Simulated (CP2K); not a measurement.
# C11H8O2 (2-naphthoic acid), step by step

Wanted: a geometry optimisation (RM1), then a short trajectory (RM1) of C11H8O2 (2-naphthoic acid). 

The results are computed with CP2K 2026.2.

4 further runs of the same task are left out: 1 that didn't finish, 3 set aside as unsound or not needed.

**What was measured.**

CRC Handbook of Chemistry and Physics quotes, for the gas at 298.15 K: heat of formation -55.6 kcal/mol.

The runs below are set against these values where they give the same quantity.

### 1 The structure to begin with

The species is C11H8O2 (21 atoms), meant as a singlet with charge 0. SMILES: `O=C(O)c1ccc2ccccc2c1`. The coordinates come from a GFN2-xTB relaxation. This is one conformer, not always the lowest. The run starts from this shape.

Some bond lengths: O1–C2 1.207 Å, C2–O3 1.345 Å, C2–C4 1.477 Å, C4–C5 1.413 Å, C5–C6 1.363 Å, C6–C7 1.413 Å, C7–C8 1.410 Å, C8–C9 1.367 Å, C9–C10 1.404 Å, C10–C11 1.366 Å, C7–C12 1.421 Å, C11–C12 1.412 Å, C4–C13 1.375 Å, C12–C13 1.407 Å, O3–H14 0.970 Å, C5–H15 1.079 Å. Some angles: O1–C2–O3 121.6°, O1–C2–C4 124.8°, O3–C2–C4 113.6°, C2–C4–C5 118.1°, C2–C4–C13 121.7°, C5–C4–C13 120.2°, C4–C5–C6 120.3°, C5–C6–C7 120.8°, C6–C7–C8 122.1°, C6–C7–C12 119.0°.

### 2 A geometry optimisation at RM1 (run 1)

job.inp

```
&GLOBAL
    PROJECT job
    RUN_TYPE GEO_OPT
    PRINT_LEVEL LOW
&END GLOBAL

&FORCE_EVAL
    METHOD QUICKSTEP
    &DFT
        CHARGE 0
        MULTIPLICITY 1
        # Quickstep
        &QS
            METHOD RM1
            EPS_DEFAULT 1.0E-10
            &SE
                &COULOMB
                    CUTOFF [angstrom] 50
                    RC_RANGE [angstrom] 0
                &END COULOMB
                &EXCHANGE
                    CUTOFF [angstrom] 50
                    RC_RANGE [angstrom] 0
                &END EXCHANGE
            &END SE
        &END QS
        # cluster boundary conditions
        &POISSON
            PERIODIC NONE
            POISSON_SOLVER ANALYTIC
        &END POISSON
        # SCF settings
        &SCF
            SCF_GUESS ATOMIC
            EPS_SCF 1.0E-07
            MAX_SCF 100
            &DIAGONALIZATION
                ALGORITHM STANDARD
            &END DIAGONALIZATION
            &MIXING
                METHOD DIRECT_P_MIXING
                ALPHA 0.4
            &END MIXING
        &END SCF
        &PRINT
            &MOMENTS
                PERIODIC F
                REFERENCE COM
                MAX_MOMENT 1
            &END MOMENTS
            &MULLIKEN OFF
            &END MULLIKEN
            &HIRSHFELD OFF
            &END HIRSHFELD
        &END PRINT
    &END DFT
    &SUBSYS
        # vacuum box
        &CELL
            ABC [angstrom] 15.2 11.4 18.7
            PERIODIC NONE
        &END CELL
        &COORD
            O      7.102135     5.747500     5.319605
            C      7.900205     5.544970     6.201805
            O      9.170415     5.192340     5.936685
            C      7.606145     5.652320     7.645325
            C      6.297485     6.017460     8.031955
            C      5.976815     6.129450     9.351905
            C      6.941925     5.883670    10.354275
            C      6.640465     5.991050    11.727185
            C      7.596635     5.747340    12.673655
            C      8.898325     5.384450    12.292185
            C      9.223175     5.271040    10.969945
            C      8.259095     5.516270     9.967995
            C      8.566355     5.407150     8.599055
            H      9.295975     5.140320     4.976515
            H      5.573435     6.201490     7.253015
            H      4.977415     6.408130     9.653335
            H      5.637935     6.271020    12.017575
            H      7.358595     5.833780    13.723485
            H      9.639585     5.196500    13.054955
            H     10.222585     4.991870    10.668995
            H      9.565955     5.128580     8.301325
        &END COORD
    &END SUBSYS
&END FORCE_EVAL

# ionic moves
&MOTION
    &GEO_OPT
        OPTIMIZER BFGS
        MAX_ITER 100
        MAX_FORCE 4.5E-04
        RMS_FORCE 3.0E-04
    &END GEO_OPT
    &PRINT
        &TRAJECTORY
            &EACH
                GEO_OPT 1
            &END EACH
        &END TRAJECTORY
        &FORCES ON
            &EACH
                GEO_OPT 1
            &END EACH
        &END FORCES
        &RESTART OFF
        &END RESTART
        &RESTART_HISTORY OFF
        &END RESTART_HISTORY
    &END PRINT
&END MOTION
```

Command:

```sh
OMP_NUM_THREADS=1 cp2k.psmp -i job.inp > job.out 2>&1
```

Standard output:

```text
CP2K| version string:                                       CP2K version 2026.2
[...]
 GLOBAL| Method name                                                        CP2K
[...]
 GLOBAL| Run type                                                        GEO_OPT
[...]
                             - Atoms:                                         21
[...]
                             - Spherical basis functions:                     60
[...]
 Number of electrons:                                                         64
[...]
     1 P_Mix/Diag. 0.40E+00    0.0     0.79053340       -58.9014354612 -5.89E+01
[...]
  *** SCF run converged in    25 steps ***
[...]
 ENERGY| Total FORCE_EVAL ( QS ) energy [hartree]            -78.029298124506681
[...]
 OPT| Step number                                                              0
[...]
 OPT| Total energy [hartree]                                      -78.0292981245
[...]
 OPT| Step number                                                              9
[...]
 OPT| Total energy [hartree]                                      -78.0323661551
[...]
 OPT| Step number                                                             10
[...]
 OPT| Total energy [hartree]                                      -78.0323667788
[...]
 ***                    GEOMETRY OPTIMIZATION COMPLETED                      ***
[...]
    15 DIIS/Diag.  0.57E-07    0.0     0.00000010       -78.0323667788 -1.71E-13
  *** SCF run converged in    15 steps ***
  Core-core repulsion energy [eV]:                           8688.49826208369814
  Core Hamiltonian energy [eV]:                             -3384.10898753597849
  Two-electron integral energy [eV]:                       -14855.51592040141077
  Electronic energy [eV]:                                  -10811.86694773668387
  Total energy [eV]:                                        -2123.36868565298528
  Atomic reference energy [eV]:                              2121.06261132983036
  Heat of formation [kcal/mol]:                               -53.17934144641321
[...]
 SE_DIPOLE| Moment [Debye]         -0.96825866       0.21943755      -2.50028105
 SE_DIPOLE| Derivative [a.u.]       0.00000000       0.00000000       0.00000000
 ENERGY| Total FORCE_EVAL ( QS ) energy [hartree]            -78.032366778780414
[...]
```

Wall time 1.3 s (1 thread of Arm Neoverse N1, shared host); peak memory 0.14 GiB.

Steps, from the record of the run:

```csv
step,energy from the first frame kept (eV),largest force (eV/Å)
1,0.0000,0.4154
2,-0.0091,0.1650
3,-0.0099,0.0377
4,-0.0100,0.0433
5,-0.0101,0.0371
6,-0.0102,0.0232
7,-0.0103,0.0254
8,-0.0104,0.0183
9,-0.0104,0.0136
10,-0.0104,0.0058
11,-0.0104,0.0058
```

After the run. Some bond lengths: O1–C2 1.223 Å, C2–O3 1.353 Å, C2–C4 1.468 Å, C4–C5 1.419 Å, C5–C6 1.365 Å, C6–C7 1.419 Å, C7–C8 1.420 Å, C8–C9 1.365 Å, C9–C10 1.416 Å, C10–C11 1.365 Å, C7–C12 1.402 Å, C11–C12 1.420 Å, C4–C13 1.370 Å, C12–C13 1.419 Å, O3–H14 0.968 Å, C5–H15 1.096 Å. Some angles: O1–C2–O3 118.2°, O1–C2–C4 127.2°, O3–C2–C4 114.5°, C2–C4–C5 116.9°, C2–C4–C13 122.4°, C5–C4–C13 120.7°, C4–C5–C6 120.0°, C5–C6–C7 120.5°, C6–C7–C8 121.2°, C6–C7–C12 119.4°.

### 3 A short trajectory at RM1 (NVT dynamics, thermostat CSVR) (run 2)

qs.inp

```
&FORCE_EVAL
  METHOD QS
  &DFT
    CHARGE 0
    MULTIPLICITY 1
    &QS
      METHOD RM1
      EPS_DEFAULT 1.0E-10
      &SE
        &COULOMB
          CUTOFF [angstrom] 50
          RC_RANGE [angstrom] 0
        &END COULOMB
        &EXCHANGE
          CUTOFF [angstrom] 50
          RC_RANGE [angstrom] 0
        &END EXCHANGE
      &END SE
    &END QS
    &POISSON
      PERIODIC NONE
      POISSON_SOLVER ANALYTIC
    &END POISSON
    # self-consistent field
    &SCF
      SCF_GUESS ATOMIC
      EPS_SCF 1.0E-07
      MAX_SCF 100
      &DIAGONALIZATION
        ALGORITHM STANDARD
      &END DIAGONALIZATION
      &MIXING
        METHOD DIRECT_P_MIXING
        ALPHA 0.4
      &END MIXING
    &END SCF
    # extra output
    &PRINT
      &MOMENTS
        PERIODIC F
        REFERENCE COM
        MAX_MOMENT 1
      &END MOMENTS
      &MULLIKEN OFF
      &END MULLIKEN
      &HIRSHFELD OFF
      &END HIRSHFELD
    &END PRINT
  &END DFT
  &SUBSYS
    # vacuum box
    &CELL
      ABC [angstrom] 15.3 11.4 18.8
      PERIODIC NONE
    &END CELL
    &COORD
      O      7.154782     5.746183     5.348782
      C      7.938600     5.548269     6.266390
      O      9.207776     5.195032     5.959153
      C      7.665500     5.649561     7.705546
      C      6.348470     6.016803     8.085278
      C      6.025370     6.129478     9.406452
      C      6.998964     5.881713    10.408732
      C      6.681138     5.994194    11.787630
      C      7.635106     5.750901    12.733731
      C      8.947892     5.384710    12.351434
      C      9.274864     5.270644    11.031092
      C      8.299053     5.519121    10.029790
      C      8.624054     5.404686     8.653710
      H      9.331004     5.143630     5.000837
      H      5.598058     6.207771     7.309376
      H      5.011493     6.412307     9.706213
      H      5.665198     6.277421    12.079390
      H      7.399414     5.835174    13.799163
      H      9.692676     5.195507    13.130186
      H     10.288506     4.987694    10.730129
      H      9.645816     5.120087     8.377357
    &END COORD
  &END SUBSYS
&END FORCE_EVAL

# ionic moves
&MOTION
  &MD
    ENSEMBLE NVT
    STEPS 80
    TIMESTEP 0.25
    TEMPERATURE 300
    &THERMOSTAT
      TYPE CSVR
      REGION GLOBAL
      &CSVR
        TIMECON [fs] 50
      &END CSVR
    &END THERMOSTAT
  &END MD
  &PRINT
    &TRAJECTORY
      &EACH
        MD 1
      &END EACH
    &END TRAJECTORY
    &FORCES ON
      &EACH
        MD 1
      &END EACH
    &END FORCES
    &RESTART OFF
    &END RESTART
    &RESTART_HISTORY OFF
    &END RESTART_HISTORY
  &END PRINT
&END MOTION

&GLOBAL
  PROJECT_NAME qs
  RUN_TYPE MD
  PRINT_LEVEL LOW
  SEED 985
&END GLOBAL
```

Command:

```sh
OMP_NUM_THREADS=1 cp2k.psmp -i qs.inp > qs.out 2>&1
```

Standard output:

```text
CP2K| version string:                                       CP2K version 2026.2
[...]
 GLOBAL| Method name                                                        CP2K
[...]
 GLOBAL| Run type                                                             MD
[...]
                             - Atoms:                                         21
[...]
                             - Spherical basis functions:                     60
[...]
 Number of electrons:                                                         64
[...]
     1 P_Mix/Diag. 0.40E+00    0.0     0.78980977       -58.9926152182 -5.90E+01
[...]
  *** SCF run converged in    25 steps ***
[...]
 ENERGY| Total FORCE_EVAL ( QS ) energy [hartree]            -78.032366778907971
[...]
 MD| Step number                                                               1
[...]
    20 DIIS/Diag.  0.69E-07    0.0     0.00000009       -78.0180829473 -1.14E-13
  *** SCF run converged in    20 steps ***
  Core-core repulsion energy [eV]:                           8655.15437845295128
  Core Hamiltonian energy [eV]:                             -3382.97607873228526
  Two-electron integral energy [eV]:                       -14790.31660510285292
  Electronic energy [eV]:                                  -10778.13438128371308
  Total energy [eV]:                                        -2122.98000283076135
  Atomic reference energy [eV]:                              2121.06261132983036
  Heat of formation [kcal/mol]:                               -44.21610192293233
[...]
 SE_DIPOLE| Moment [Debye]         -0.92102339       0.52097218      -2.57909414
 SE_DIPOLE| Derivative [a.u.]      -0.00002135      -0.00027216      -0.00004695
 ENERGY| Total FORCE_EVAL ( QS ) energy [hartree]            -78.018082947268681
[...]
 MD| Temperature [K]                             180.184902           171.379947
[...]
```

It took 5.7 s on 1 thread of Arm Neoverse N1, shared host; peak memory 0.14 GiB.

Step by step:

```csv
step,potential energy change (eV),largest force (eV/Å),temperature (K)
0,0.0000,0.0057,300
4,0.0381,0.9295,299
8,0.1281,1.7114,249
12,0.2138,2.2180,209
16,0.2721,2.4328,195
20,0.3197,2.3661,198
24,0.3826,2.4485,174
28,0.4529,2.9178,140
32,0.4913,3.1048,125
36,0.4745,2.6979,124
40,0.4286,1.7793,143
44,0.4065,1.5801,158
48,0.4322,1.6462,139
52,0.4733,1.8973,134
56,0.4854,2.2530,125
60,0.4574,2.4867,140
64,0.4221,2.5384,158
68,0.4134,2.3874,172
72,0.4313,2.4180,169
76,0.4333,2.3162,158
80,0.3887,1.9470,180
```

### 4 What came out

| quantity | value |
| --- | --- |
| run 1, RM1: total energy at the end | -78.03237 Eh |
| run 1, RM1: dipole moment | 2.69 D |
| run 1, RM1: heat of formation | -53.2 kcal/mol |
| run 2, RM1: potential energy of the last frame | -78.01808 Eh |

**Reading.** The optimisation (run 1, RM1) took 10 steps. At RM1: The measured heat of formation at 298 K is -55.6 kcal/mol (CRC Handbook of Chemistry and Physics); the method is off by +2.4 kcal/mol. The run spans only 20 fs, so it is not equilibrated: the temperature averages 153 K over its second half, against 300 K at the start, as kinetic energy flows into the vibrations of a start near a minimum.
